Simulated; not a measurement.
# Sb2Pd: the band gap up the ladder of functionals

How large is the gap of the known phase of Sb2Pd (Pa-3) with 12 atoms a cell, if it has one, with PBE, r2SCAN? One geometry serves all levels.

The runs shown are made with an electronic-structure code. PAW datasets, plane waves. Calculated at 0 K for a non-magnetic cell.

## Step 1: The cell

The cell was relaxed beforehand with r2SCAN.

Space group Pa-3 (No. 205), cubic; a = 6.526 Å in the conventional setting, 23.16 Å³ an atom. Sb has 3 Pd at 2.70 Å and 1 Sb at 2.85 Å; Pd has 6 Sb at 2.70 Å.

Coordinates:

```
CELL_PARAMETERS angstrom
6.52606 0.00000 0.00000
0.00000 6.52606 0.00000
0.00000 0.00000 6.52606
ATOMIC_POSITIONS crystal
Sb 0.37389 0.37389 0.37389
Sb 0.12611 0.62611 0.87389
Sb 0.87389 0.12611 0.62611
Sb 0.62611 0.87389 0.12611
Sb 0.62611 0.62611 0.62611
Sb 0.87389 0.37389 0.12611
Sb 0.12611 0.87389 0.37389
Sb 0.37389 0.12611 0.87389
Pd 0.00000 0.00000 0.00000
Pd 0.50000 0.00000 0.50000
Pd 0.50000 0.50000 0.00000
Pd 0.00000 0.50000 0.50000
```

## Step 2: PBE band path

input.yaml

```yaml
crystal:
  lattice:
    - [6.5260557837, 0.0, 0.0]
    - [0.0, 6.5260557837, 0.0]
    - [0.0, 0.0, 6.5260557837]
  atoms:
    - { symbol: Sb, position: [0.3738901734, 0.3738901734, 0.3738901734] }
    - { symbol: Sb, position: [0.1261098266, 0.6261098266, 0.8738901734] }
    - { symbol: Sb, position: [0.8738901734, 0.1261098266, 0.6261098266] }
    - { symbol: Sb, position: [0.6261098266, 0.8738901734, 0.1261098266] }
    - { symbol: Sb, position: [0.6261098266, 0.6261098266, 0.6261098266] }
    - { symbol: Sb, position: [0.8738901734, 0.3738901734, 0.1261098266] }
    - { symbol: Sb, position: [0.1261098266, 0.8738901734, 0.3738901734] }
    - { symbol: Sb, position: [0.3738901734, 0.1261098266, 0.8738901734] }
    - { symbol: Pd, position: [0.0, 0.0, 0.0] }
    - { symbol: Pd, position: [0.5, 0.0, 0.5] }
    - { symbol: Pd, position: [0.5, 0.5, 0.0] }
    - { symbol: Pd, position: [0.0, 0.5, 0.5] }
kpoints:
  mp_grid: { grid: [4, 4, 4] }
  band_path:
    path:
      - [[0.0, 0.0, 0.0], [3.681135671009e-51, 0.5, 1.548306300258e-68], [0.5, 0.5, -3.934852348256e-35], [0.0, 0.0, 0.0], [0.5, 0.5, 0.5], [3.681135671009e-51, 0.5, 1.548306300258e-68]]
      - [[0.5, 0.5, 0.5], [0.5, 0.5, -3.934852348256e-35], [0.5, 3.934852348256e-34, -3.934852348256e-35]]
    npoints: 10
hamiltonian:
  xc: pbe
scf:
  occupations: { method: fermi_dirac, width: 0.02 }
  n_extra_bands: 7
output:
  forces: true
  stress: true
  eigenvalues: true
  write_density: true
  write_potential: true
  elf: true
  volumetric_format: npy
```

Run with:

```sh
$ dft run input.yaml --threads 4 --pin off --max-ram 7372MiB --backend cpu --events-out ev --progress --plain --runs-dir out
```

The program printed:

```text
Warning: RAYON_NUM_THREADS=4 ignored (pool sized by the plan → 4); use --threads N
scf.n_extra_bands = 7 over 96 filled bands (N_el = 192.0): the run solves 103 bands
Engine: dft, x86_64-unknown-linux-gnu
Pseudopotentials: kind: paw
Pseudopotential: Sb, paw, valence charge 15, recommended cutoff 420 eV (normal), Sb.paw
Pseudopotential: Pd, paw, valence charge 18, recommended cutoff 420 eV (normal), Pd.paw
Functional definition: PBE
  parameter kappa = 0.804
  parameter beta = 0.06672455060314922
  exchange = pbe_x(kappa = kappa, mu = beta*pi^2/3)
  correlation = pbe_c(beta = beta)
Crystal: 12 atoms, lattice volume = 277.941 Å³
Basis set: ecut = 420 eV, 5449 PW (Γ), exchange–correlation on 90×90×90 points (8 copies of the dense FFT grid, shifted against one another)
Bands: 103, of which v1, the nominal top of the filled ones, is band 96 counted from 1 (95 counted from 0)
Symmetry: 24 space group operations
Space group: Pa-3 (ITA 205), of the structure as read, at distance tolerance 6.5e-5 Å
k-points: 11 of 64
Non-local potential: Sb, projectors of the file, l = 0: 2, l = 1: 2, l = 2: 2, l = 3: 2
Non-local potential: Pd, projectors of the file, l = 0: 2, l = 1: 2, l = 2: 2, l = 3: 1
PAW form: soft (Blöchl's): semilocal exchange-correlation on the pseudo side does not see the compensation charge
PAW one-centre angular grid: Sb, 590 points (default); XC on 64 Gauss nodes
PAW one-centre angular grid: Pd, 590 points (default); XC on 64 Gauss nodes
Initial density: superposition of atomic densities (neutral atoms: chi_scale 0, normalization atom), corrected by the library's trained network
Initial wavefunctions: pseudopotential atomic-orbital guess
Functional: x = pbe(κ = 0.804, μ = 0.2195149727645171), c = pbe(β = 0.06672455060314922)
SCF iter   1: F=—  HF=-79771.414897 eV  |F-HF|=—  |Δ(HF+E_count)|=         —  Δρ=1.53e-3  dr2=3.99e-3  ethr=1.77e-3  ⟨swp⟩=6.0  Hψ=4405  notcnv=0
preconditioner: auto → Resta (q_TF=auto, 2.565 Å⁻¹)  ε∞=12.5  [insulator: Δε(μ)=0.097 eV  Ē_g=5.877 eV  σ=0.020 eV  W_gap=0.75  n_scr=80 (ndim 8)  ℏωp=19.9 eV  f_vac=0.000  D(μ)=2.26/eV (n_scr^D=6)  ε∞_Penn≈12.5]
SCF iter   2: F=—  HF=-79771.417307 eV  |F-HF|=—  |Δ(HF+E_count)|=   2.41e-3  Δρ=8.51e-4  dr2=1.18e-3  ethr=2.08e-6  ⟨swp⟩=2.8  Hψ=2669  notcnv=0  defer=1
SCF iter   3: F=—  HF=-79771.418157 eV  |F-HF|=—  |Δ(HF+E_count)|=   8.50e-4  Δρ=2.00e-4  dr2=1.26e-4  ethr=6.17e-7  ⟨swp⟩=2.0  Hψ=1568  notcnv=0  defer=1
SCF iter   4: F=—  HF=-79771.418175 eV  |F-HF|=—  |Δ(HF+E_count)|=   1.81e-5  Δρ=6.67e-5  dr2=1.34e-5  ethr=6.56e-8  ⟨swp⟩=2.0  Hψ=2008  notcnv=0  defer=1
SCF iter   5: F=—  HF=-79771.418115 eV  |F-HF|=—  |Δ(HF+E_count)|=   5.92e-5  Δρ=1.61e-5  dr2=8.56e-7  ethr=7.00e-9  ⟨swp⟩=2.0  Hψ=1568  notcnv=0  defer=1
SCF iter   6: F=-79771.418116 eV  HF=-79771.418116 eV  |F-HF|=1.13e-8  |Δ(HF+E_count)|=   4.45e-7  Δρ=4.45e-6  dr2=4.24e-8  ethr=5.21e-11  ⟨swp⟩=9.4  Hψ=8021  notcnv=0
SCF 1 converged in 6 iterations: F = -79771.418116 eV  dr2 = 4.24e-8
NSCF: frozen V_eff on 72 k-points
SCF converged after 6 iterations
Free energy (F): -79771.418116 eV
Harris-Foulkes:  -79771.418116 eV  (|F-HF|=1.13e-8)
Internal energy: -79771.414961 eV  (E = F + TS)
E sigma→0 (E₀):  -79771.416538 eV
Entropy (-TS):   -0.003155 eV (-0.263 meV/atom)
Fermi energy:    13.012850 eV
--- Per-component energies (eV) ---
  E_band       = -2068.854936
  E_kinetic    = 3715.512282
  E_local      = -21408.438045  (includes V_loc(G=0)·N_el)
  E_nonlocal   = 3766.754093
  E_hartree    = 9382.123098
  E_xc         = -1786.895406
  E_vxc        = -1623.316707  (∫ρ·V_xc dr)
  E_paw        = -51609.388252  (= ΣΔE_a)
  E_vpaw       = -5283.613923  (= ΣTr[D̂ρ^β])
  E_aug_tail   = 0.000735  (compensation charges beyond the density's cutoff)
  E_ewald      = -21831.083466
  E_smearing   = -0.003155  (= −TS)
  E_closure    = -0.000000  (closes the sum)
  Σ components = -79771.418116   (vs F -79771.418116, Δ=0.00e0)
--- Forces (eV/Å), atoms counted from 1 ---
  atom   1  Sb    -0.07892494    -0.07892494    -0.07892494
  atom   2  Sb     0.07892494     0.07892494    -0.07892494
  atom   3  Sb    -0.07892494     0.07892494     0.07892494
  atom   4  Sb     0.07892494    -0.07892494     0.07892494
  atom   5  Sb     0.07892494     0.07892494     0.07892494
  atom   6  Sb    -0.07892494    -0.07892494     0.07892494
  atom   7  Sb     0.07892494    -0.07892494    -0.07892494
  atom   8  Sb    -0.07892494     0.07892494    -0.07892494
  atom   9  Pd     0.00000000    -0.00000000    -0.00000000
  atom  10  Pd     0.00000000    -0.00000000     0.00000000
  atom  11  Pd     0.00000000    -0.00000000    -0.00000000
  atom  12  Pd     0.00000000    -0.00000000    -0.00000000
  max |Σ_I F_I| component: 8.33e-17 eV/Å
--- Stress (GPa, compression-positive) ---
        1.865514      -0.000000       0.000000
       -0.000000       1.865514       0.000000
        0.000000       0.000000       1.865514
  P = ⅓ Tr σ = 1.8655 GPa (18.655 kbar)
--- Band table (eV; the first three rows and the last of 11) ---
  k-point 0: bands = ["-72.0365", "-72.0365", "-72.0365", "-72.0365", "-37.7967", "-37.7967", "-37.7967", "-37.7964", "-37.7964", "-37.7963", "-37.7963", "-37.7963", "-37.7013", "-37.7012", "-37.7012", "-37.7012", "-16.0474", "-16.0474", "-16.0474", "-16.0381", "-15.9700", "-15.9700", "-15.9700", "-15.9568", "-15.9568", "-15.9523", "-15.9523", "-15.9523", "-15.9239", "-15.9239", "-15.9239", "-15.9221", "-15.9221", "-15.9162", "-15.9162", "-15.9162", "-15.9106", "-15.9106", "-15.9106", "-15.9037", "-15.9037", "-15.9013", "-15.9013", "-15.9013", "-15.9003", "-15.9003", "-15.9003", "-15.8957", "-15.8957", "-15.8957", "-15.8910", "-15.8910", "-15.8726", "-15.8579", "-15.8579", "-15.8579", "0.9647", "3.0790", "3.0790", "3.0790", "4.3170", "4.3170", "4.3170", "5.8565", "7.7710", "7.7710", "7.7710", "8.4831", "8.4831", "8.4831", "8.7655", "8.7655", "9.3328", "9.3328", "9.3328", "9.4685", "9.4685", "9.4685", "9.7691", "9.7691", "9.7691", "9.7988", "9.7988", "9.9019", "9.9019", "9.9019", "9.9027", "10.1107", "10.1107", "10.7871", "10.7871", "10.7871", "11.7466", "12.5318", "12.5318", "12.5318", "12.7955", "12.7955", "12.7955", "14.0859", "15.6472", "15.6472", "15.6472"]
  k-point 1: bands = ["-72.0365", "-72.0365", "-72.0365", "-72.0365", "-37.7967", "-37.7967", "-37.7967", "-37.7964", "-37.7963", "-37.7963", "-37.7963", "-37.7963", "-37.7013", "-37.7012", "-37.7012", "-37.7012", "-16.0472", "-16.0471", "-16.0458", "-16.0393", "-15.9688", "-15.9686", "-15.9685", "-15.9594", "-15.9571", "-15.9551", "-15.9550", "-15.9542", "-15.9230", "-15.9228", "-15.9226", "-15.9213", "-15.9183", "-15.9158", "-15.9154", "-15.9144", "-15.9111", "-15.9109", "-15.9106", "-15.9091", "-15.9043", "-15.9019", "-15.9016", "-15.9015", "-15.8991", "-15.8990", "-15.8975", "-15.8964", "-15.8954", "-15.8951", "-15.8932", "-15.8918", "-15.8702", "-15.8603", "-15.8582", "-15.8580", "1.1706", "2.5692", "3.1538", "3.1651", "4.3743", "4.3944", "4.4403", "5.3917", "7.7989", "7.8979", "8.0126", "8.3712", "8.5584", "8.5600", "8.6664", "8.7757", "8.7891", "8.9620", "9.0090", "9.2242", "9.3915", "9.6302", "9.6912", "9.7267", "9.7870", "9.8022", "9.8291", "9.8553", "10.0705", "10.0760", "10.3019", "10.3181", "10.5347", "10.7744", "11.0986", "11.3215", "11.7215", "12.2178", "12.2856", "12.9179", "12.9868", "13.0850", "13.3632", "14.1493", "15.4691", "15.8650", "16.0991"]
  k-point 2: bands = ["-72.0365", "-72.0365", "-72.0365", "-72.0365", "-37.7966", "-37.7966", "-37.7965", "-37.7965", "-37.7964", "-37.7964", "-37.7963", "-37.7963", "-37.7013", "-37.7013", "-37.7012", "-37.7012", "-16.0469", "-16.0469", "-16.0423", "-16.0423", "-15.9665", "-15.9665", "-15.9645", "-15.9645", "-15.9584", "-15.9584", "-15.9567", "-15.9567", "-15.9217", "-15.9217", "-15.9215", "-15.9215", "-15.9150", "-15.9150", "-15.9132", "-15.9132", "-15.9116", "-15.9116", "-15.9109", "-15.9109", "-15.9034", "-15.9034", "-15.9023", "-15.9023", "-15.8979", "-15.8979", "-15.8970", "-15.8970", "-15.8947", "-15.8947", "-15.8943", "-15.8943", "-15.8654", "-15.8654", "-15.8582", "-15.8582", "1.7553", "1.7553", "3.2489", "3.2489", "4.4709", "4.4709", "4.7265", "4.7265", "7.7864", "7.7864", "8.2013", "8.2013", "8.3746", "8.3746", "8.7780", "8.7780", "8.7844", "8.7844", "9.4045", "9.4045", "9.4116", "9.4116", "9.5087", "9.5087", "9.8097", "9.8097", "9.8446", "9.8446", "10.0619", "10.0619", "10.5736", "10.5736", "10.9917", "10.9917", "11.3816", "11.3816", "11.8412", "11.8412", "12.4255", "12.4255", "13.5585", "13.5585", "14.2790", "14.2790", "15.1179", "15.1179", "16.1101"]
  k-point 10: bands = ["-72.0365", "-72.0365", "-72.0365", "-72.0365", "-37.7967", "-37.7967", "-37.7967", "-37.7967", "-37.7963", "-37.7963", "-37.7963", "-37.7963", "-37.7012", "-37.7012", "-37.7012", "-37.7012", "-16.0432", "-16.0432", "-16.0432", "-16.0432", "-15.9707", "-15.9707", "-15.9707", "-15.9707", "-15.9547", "-15.9547", "-15.9547", "-15.9547", "-15.9197", "-15.9197", "-15.9197", "-15.9197", "-15.9130", "-15.9130", "-15.9130", "-15.9130", "-15.9111", "-15.9111", "-15.9111", "-15.9111", "-15.9030", "-15.9030", "-15.9030", "-15.9030", "-15.9010", "-15.9010", "-15.9010", "-15.9010", "-15.8919", "-15.8919", "-15.8919", "-15.8919", "-15.8630", "-15.8630", "-15.8630", "-15.8630", "2.8057", "2.8057", "2.8057", "2.8057", "3.8081", "3.8081", "3.8081", "3.8081", "7.9090", "7.9090", "7.9090", "7.9090", "8.5449", "8.5449", "8.5449", "8.5449", "9.6405", "9.6405", "9.6405", "9.6405", "9.7159", "9.7159", "9.7159", "9.7159", "9.9339", "9.9339", "9.9339", "9.9339", "10.4509", "10.4509", "10.4509", "10.4509", "12.0922", "12.0922", "12.0922", "12.0922", "12.6426", "12.6426", "12.6426", "12.6426", "12.6531", "12.6531", "12.6531", "12.6531", "15.1211", "15.1211", "15.1211"]
```

Wall time 26 s (4 threads of Intel Xeon at 2.70GHz, shared host); peak memory 1.6 GiB.

Band energies at the special points (eV, zero at the top of v, the last band that the electrons fill by count):

```
point    v−1      v      c    c+1
    Γ  -0.72  -0.72  -0.46  -0.46
    X  -0.83  -0.83   0.30   0.30
    M  -0.84  -0.84   1.27   1.27
    R  -0.61  -0.61  -0.60  -0.60
  X_1  -0.83  -0.83   0.30   0.30
```

Bands v and c along the path (eV from the top of v):

```
distance (1/Å)  point      v      c
          0.00      Γ  -0.72  -0.46
          0.14         -0.58  -0.56
          0.29         -0.19  -0.07
          0.43         -0.83   0.24
          0.48      X  -0.83   0.30
          0.58         -0.80   0.30
          0.72         -0.65   0.49
          0.87         -0.53   0.92
          0.96      M  -0.84   1.27
          1.03         -0.51   0.91
          1.24         -0.06   0.25
          1.44         -0.40  -0.28
          1.64      Γ  -0.72  -0.46
          1.89         -0.66  -0.06
          2.14         -0.70   0.20
          2.39         -0.70  -0.46
          2.48      R  -0.61  -0.60
          2.61         -0.72  -0.16
          2.82         -0.86   0.61
          3.02         -0.77   0.31
          3.16      X  -0.83   0.30
          3.16      R  -0.61  -0.60
          3.30         -0.82   0.02
          3.45         -0.84   0.60
          3.59         -0.84   1.15
          3.64      M  -0.84   1.27
          3.74         -0.53   0.99
          3.88         -0.81   0.52
          4.02         -0.81   0.26
          4.12    X_1  -0.83   0.30
```

At the PBE level the bands overlap by 0.60 eV: a metal or semimetal.

Density in a lattice plane of the grid's cell (edges 6.53 and 6.53 Å, at 0.000 of the third edge), which holds Pd.

Values in e/Å³, 12 rows by 12 columns:
```
 7.03  2.52  0.39  0.36  0.69  0.70  0.38  0.20  0.12  0.12  0.32  2.50
 0.54  0.32  0.20  0.32  0.70  0.69  0.31  0.12  0.07  0.10  0.20  0.39
 0.24  0.13  0.10  0.17  0.32  0.36  0.24  0.13  0.10  0.17  0.32  0.36
 0.30  0.12  0.07  0.10  0.20  0.37  0.49  0.30  0.20  0.32  0.70  0.69
 0.38  0.20  0.12  0.13  0.30  2.56  6.94  2.58  0.37  0.36  0.69  0.70
 0.39  0.38  0.31  0.24  0.49  6.94 13.60  6.94  0.49  0.24  0.31  0.38
 0.38  0.70  0.69  0.36  0.37  2.58  6.94  2.56  0.30  0.13  0.12  0.20
 0.30  0.69  0.70  0.32  0.20  0.30  0.49  0.37  0.20  0.10  0.07  0.12
 0.24  0.36  0.32  0.17  0.10  0.13  0.24  0.36  0.32  0.17  0.10  0.13
 0.54  0.39  0.20  0.10  0.07  0.12  0.31  0.69  0.70  0.32  0.20  0.32
 7.03  2.50  0.32  0.12  0.12  0.20  0.38  0.70  0.69  0.36  0.39  2.52
13.89  7.03  0.54  0.24  0.30  0.38  0.39  0.38  0.30  0.24  0.54  7.03
```
Columns run along the first of these edges and rows up along the second, over one cell in 12 and 12 even steps from the bottom left corner. Atoms in the plane (fractional): Pd at (0.00, 0.00), Pd at (0.50, 0.50).

ELF in the same plane.

Values, 12 rows by 12 columns:
```
0.52 0.46 0.28 0.44 0.34 0.34 0.51 0.48 0.26 0.23 0.23 0.45
0.26 0.23 0.33 0.43 0.35 0.34 0.40 0.26 0.09 0.21 0.35 0.29
0.42 0.22 0.20 0.40 0.43 0.45 0.42 0.22 0.19 0.40 0.44 0.46
0.40 0.25 0.09 0.20 0.35 0.27 0.24 0.22 0.33 0.42 0.35 0.34
0.51 0.48 0.26 0.23 0.23 0.45 0.52 0.46 0.26 0.44 0.34 0.34
0.71 0.51 0.40 0.42 0.24 0.52 0.27 0.52 0.24 0.42 0.40 0.51
0.51 0.34 0.34 0.44 0.26 0.46 0.52 0.45 0.23 0.23 0.26 0.48
0.40 0.34 0.35 0.42 0.33 0.22 0.24 0.27 0.35 0.20 0.09 0.25
0.42 0.46 0.44 0.40 0.19 0.22 0.42 0.45 0.43 0.40 0.20 0.22
0.26 0.29 0.35 0.21 0.09 0.26 0.40 0.34 0.35 0.43 0.33 0.23
0.52 0.45 0.23 0.23 0.26 0.48 0.51 0.34 0.34 0.44 0.28 0.46
0.22 0.52 0.26 0.42 0.40 0.51 0.71 0.51 0.40 0.42 0.26 0.52
```
Columns run along the first of these edges and rows up along the second, over one cell in 12 and 12 even steps from the bottom left corner. Atoms in the plane (fractional): Pd at (0.00, 0.00), Pd at (0.50, 0.50).

Both are smooth fields of the valence electrons: close to the nuclei they are not physical.

Maxima of ELF outside the ion cores: 0.71 on the Sb–Sb line, 1.4 Å from Sb; 0.51 beside Sb, off the lines to its neighbours, 1.3 Å from Sb; 0.50 on the Sb–Pd line, 1.3 Å from Sb.

## Step 3: r2SCAN

After the self-consistent run the levels are solved at the k-points that the input lists.

input.yaml, as its differences from that of step 2:

```diff
@@ -22,7 +22,12 @@
     path:
-      - [[0.0, 0.0, 0.0], [3.681135671009e-51, 0.5, 1.548306300258e-68], [0.5, 0.5, -3.934852348256e-35], [0.0, 0.0, 0.0], [0.5, 0.5, 0.5], [3.681135671009e-51, 0.5, 1.548306300258e-68]]
-      - [[0.5, 0.5, 0.5], [0.5, 0.5, -3.934852348256e-35], [0.5, 3.934852348256e-34, -3.934852348256e-35]]
-    npoints: 10
+      - [0.0, 0.0, 0.0]
+      - [0.0, 0.5, 0.0]
+      - [0.5, 0.5, 0.0]
+      - [0.5, 0.5, 0.5]
+      - [0.5, 0.0, 0.0]
+      - [0.35, 0.35, 0.0]
+      - [0.2, 0.2, 0.0]
+    npoints: 1
 hamiltonian:
-  xc: pbe
+  xc: r2scan
 scf:
```

Run with:

```sh
$ dft run input.yaml --threads 4 --pin off --max-ram 7372MiB --backend cpu --events-out ev --progress --plain --runs-dir out
```

The program printed, cut to the lines that bear on the results:

```text
Warning: RAYON_NUM_THREADS=4 ignored (pool sized by the plan → 4); use --threads N
scf.n_extra_bands = 7 over 96 filled bands (N_el = 192.0): the run solves 103 bands
[...]
[... 1 set-up line as earlier in the session ...]
Pseudopotential: Sb, paw, valence charge 15, recommended cutoff 500 eV (meta_gga), Sb.paw
Pseudopotential: Pd, paw, valence charge 18, recommended cutoff 500 eV (meta_gga), Pd.paw
Functional definition: r2SCAN
[...]
Crystal: 12 atoms, lattice volume = 277.941 Å³
Basis set: ecut = 500 eV, 7075 PW (Γ), exchange–correlation on 192×192×192 points (64 copies of the dense FFT grid, shifted against one another)
Bands: 103, of which v1, the nominal top of the filled ones, is band 96 counted from 1 (95 counted from 0)
[... 2 set-up lines as earlier in the session ...]
k-points: 11 of 64
[...]
NSCF: frozen V_eff on 7 k-points
SCF converged after 8 iterations
Free energy (F): -79940.238461 eV
[...]
E sigma→0 (E₀):  -79940.235710 eV
Entropy (-TS):   -0.005501 eV (-0.458 meV/atom)
Fermi energy:    12.932315 eV
[...]
--- Forces (eV/Å), atoms counted from 1 ---
  atom   1  Sb    -0.00010267    -0.00010267    -0.00010267
  atom   2  Sb     0.00010267     0.00010267    -0.00010267
  atom   3  Sb    -0.00010267     0.00010267     0.00010267
  atom   4  Sb     0.00010267    -0.00010267     0.00010267
  atom   5  Sb     0.00010267     0.00010267     0.00010267
  atom   6  Sb    -0.00010267    -0.00010267     0.00010267
  atom   7  Sb     0.00010267    -0.00010267    -0.00010267
  atom   8  Sb    -0.00010267     0.00010267    -0.00010267
[...]
--- Stress (GPa, compression-positive) ---
        0.003515      -0.000000       0.000000
       -0.000000       0.003515       0.000000
        0.000000       0.000000       0.003515
  P = ⅓ Tr σ = 0.0035 GPa (0.035 kbar)
--- Band table (eV; the first three rows and the last of 11) ---
[...]
```

It took 21 s on 4 threads of Intel Xeon at 2.70GHz, shared host; peak memory 1.6 GiB.

Band energies at the special points (eV, zero at the top of v, the last band that the electrons fill by count):

```
point    v−1      v      c    c+1
    Γ  -0.69  -0.69  -0.44  -0.44
    X  -0.87  -0.87   0.38   0.38
    M  -0.85  -0.85   1.43   1.43
    R  -0.61  -0.61  -0.51  -0.51
  X_1  -0.87  -0.87   0.38   0.38
```

At the r2SCAN level the bands overlap by 0.51 eV: a metal or semimetal.

## Step 4: The ladder

| level | gap (eV) | kind | from PBE (eV) |
| --- | --- | --- | --- |
| PBE | -0.60 | overlap | 0 |
| r2SCAN | -0.51 | overlap | +0.09 |

**Reading.** Every level leaves the bands touching or overlapping. Spin-orbit coupling is left out, though the cell holds Sb (Z = 51); in an element this heavy it can shift bands and gaps by tenths of an eV.
